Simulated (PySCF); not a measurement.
**N-tert-Butylacetamide (C6H13NO): geometry, NMR shifts and electronic excitations**

Wanted: the NMR shifts and electronic excitations of N-tert-Butylacetamide (C6H13NO) (`CC(=O)NC(C)(C)C`), by calculation.

Computed with PySCF 2.14.0, with density-fitted response routines of our own, on a single molecule in the gas phase. Atoms count from 0, in the outputs and in this text.

## (1) The starting structure

21 atoms, charge 0, multiplicity 1; geometry from: GFN2-xTB.

Bonds of the start (Å): C0–C1 1.52, C1–O2 1.21, C1–N3 1.35, N3–C4 1.46, C4–C5 1.53, C4–C6 1.53, C4–C7 1.53, C0–H8 1.09, C0–H9 1.09, C0–H10 1.09, N3–H11 1.01, C5–H12 1.09, C5–H13 1.09, C5–H14 1.09, C6–H15 1.09, C6–H16 1.09, C6–H17 1.09, C7–H18 1.09, C7–H19 1.09, C7–H20 1.09.

## (2) Optimising the geometry at PBE0-D3(BJ)/def2-SVP

Job settings and geometry (Å):

```
{"job": {"xc": "PBE0", "basis": "def2-SVP", "d3": "d3bj", "grid": 1, "kind": "geom"}, "charge": 0, "multiplicity": 1}
C      2.936809    -0.561846    -0.001615
C      1.456162    -0.868539     0.144991
O      1.034173    -1.979964     0.383293
N      0.675210     0.222910    -0.014730
C     -0.783800     0.252722     0.106888
C     -1.233746     1.690017    -0.152835
C     -1.181107    -0.182278     1.520324
C     -1.401473    -0.690072    -0.929084
H      3.503570    -1.479574     0.121072
H      3.245490     0.152298     0.759139
H      3.142018    -0.141272    -0.983521
H      1.127365     1.103318    -0.201095
H     -2.315172     1.758652    -0.075873
H     -0.941567     2.009913    -1.151388
H     -0.795217     2.368683     0.576363
H     -2.261499    -0.161074     1.632162
H     -0.737568     0.481241     2.259791
H     -0.827661    -1.193076     1.701489
H     -1.041833    -1.700780    -0.760425
H     -1.124230    -0.382285    -1.935170
H     -2.484843    -0.682052    -0.845545
```

**Question.** This job is followed by: GIAO PBE0/pcSseg-1 NMR shielding, non-relativistic, gas phase; TDDFT B3LYP/def2-SVPD, vertical, gas phase, core orbitals frozen in the response; GIAO CAM-B3LYP/pcSseg-1 NMR shielding, non-relativistic, gas phase. Predict these results of the whole session: point group; rotational constants (main isotopes); 13C shifts against TMS (PBE0/pcSseg-1, means over atoms taken as alike); 1H shifts against TMS (PBE0/pcSseg-1, means over atoms taken as alike); 17O shifts against H2O (PBE0/pcSseg-1); 15N shifts against NH3 (PBE0/pcSseg-1); lowest singlet (B3LYP/def2-SVPD); brightest single state of those computed; lowest triplet; vertical ionisation energy (ΔSCF); range of the shift of O2.

As calculated:

```
                                                               quantity                                                   value
                                                            point group                                                      Cs
                                   rotational constants (main isotopes)                                    3.31, 1.38, 1.24 GHz
13C shifts against TMS (PBE0/pcSseg-1, means over atoms taken as alike)                             169.6, 50.0, 29.2, 24.7 ppm
 1H shifts against TMS (PBE0/pcSseg-1, means over atoms taken as alike)                                    4.18, 1.81, 1.31 ppm
                                 17O shifts against H2O (PBE0/pcSseg-1)                                               446.2 ppm
                                 15N shifts against NH3 (PBE0/pcSseg-1)                                               151.4 ppm
                               measured, and computed on the same scale  C4 δ 49.9, 50.0; C5 δ 28.6, 29.2; H12 δ 1.28, 1.31 ppm
                                       lowest singlet (B3LYP/def2-SVPD)                             5.55 eV (223 nm), f = 0.001
                               brightest single state of those computed                             state 4, 6.87 eV, f = 0.117
                                                         lowest triplet                                                 5.09 eV
                                      vertical ionisation energy (ΔSCF)                                                 9.22 eV
                                               range of the shift of O2                                      446.2 to 453.5 ppm
```

**Reading.** The optimisation took 4 steps and gained 0.045 eV; among the close pairs (by a distance rule), C6–H15 changed most, from 1.086 to 1.100 Å. No frequency check was run at this level, so the end point may be a saddle. At PBE0/pcSseg-1: The widest tensor belongs to O2: span 776 ppm, with a paramagnetic part of -515 ppm. 2 measured 13C shifts can be compared: mean absolute error 0.4 ppm, mean signed error +0.4 ppm. The one measured 1H shift is missed by +0.03 ppm (computed less measured, unscaled). Vibration, temperature and solvent are missing from the calculation, and it holds one conformer, so part of the miss against the measured shifts is not the functional's. The first singlet state (HOMO→LUMO+1 0.97) lies at 5.55 eV and is dark; of the 10 states computed, the strongest absorption comes from state 4 at 6.87 eV. The lowest triplet lies 0.46 eV below the lowest singlet (triplets in Tamm-Dancoff, singlets in full TDDFT). ΔSCF puts the ionisation energy at 9.22 eV, 2.29 eV above −ε(HOMO). Across the 2 runs the shift of O2 moves most, between 446.2 (PBE0/pcSseg-1) and 453.5 ppm (CAM-B3LYP/pcSseg-1). Part of that comes from the computed reference.

**Sources of the measured values.**

From Pretsch, Buehlmann, Badertscher, Structure Determination of Organic Compounds, 4th ed. (2009), for a solution: 13C shift of C4 against TMS 49.9 ppm; 13C shift of C5, C6, C7 against TMS 28.6 ppm; 1H shift of H12, H13, H14, H15, H16 and 4 more against TMS 1.28 ppm.

Wall-clock times with 21 atoms in the input: PBE0/pcSseg-1 NMR shielding, 27 s; CAM-B3LYP/pcSseg-1 NMR shielding, 34 s; PBE0-D3(BJ)/def2-SVP geometry optimisation, 64 s; TDDFT B3LYP/def2-SVPD, 3.7 min. They ran on one thread (processor not recorded). This isn't a like-for-like benchmark.
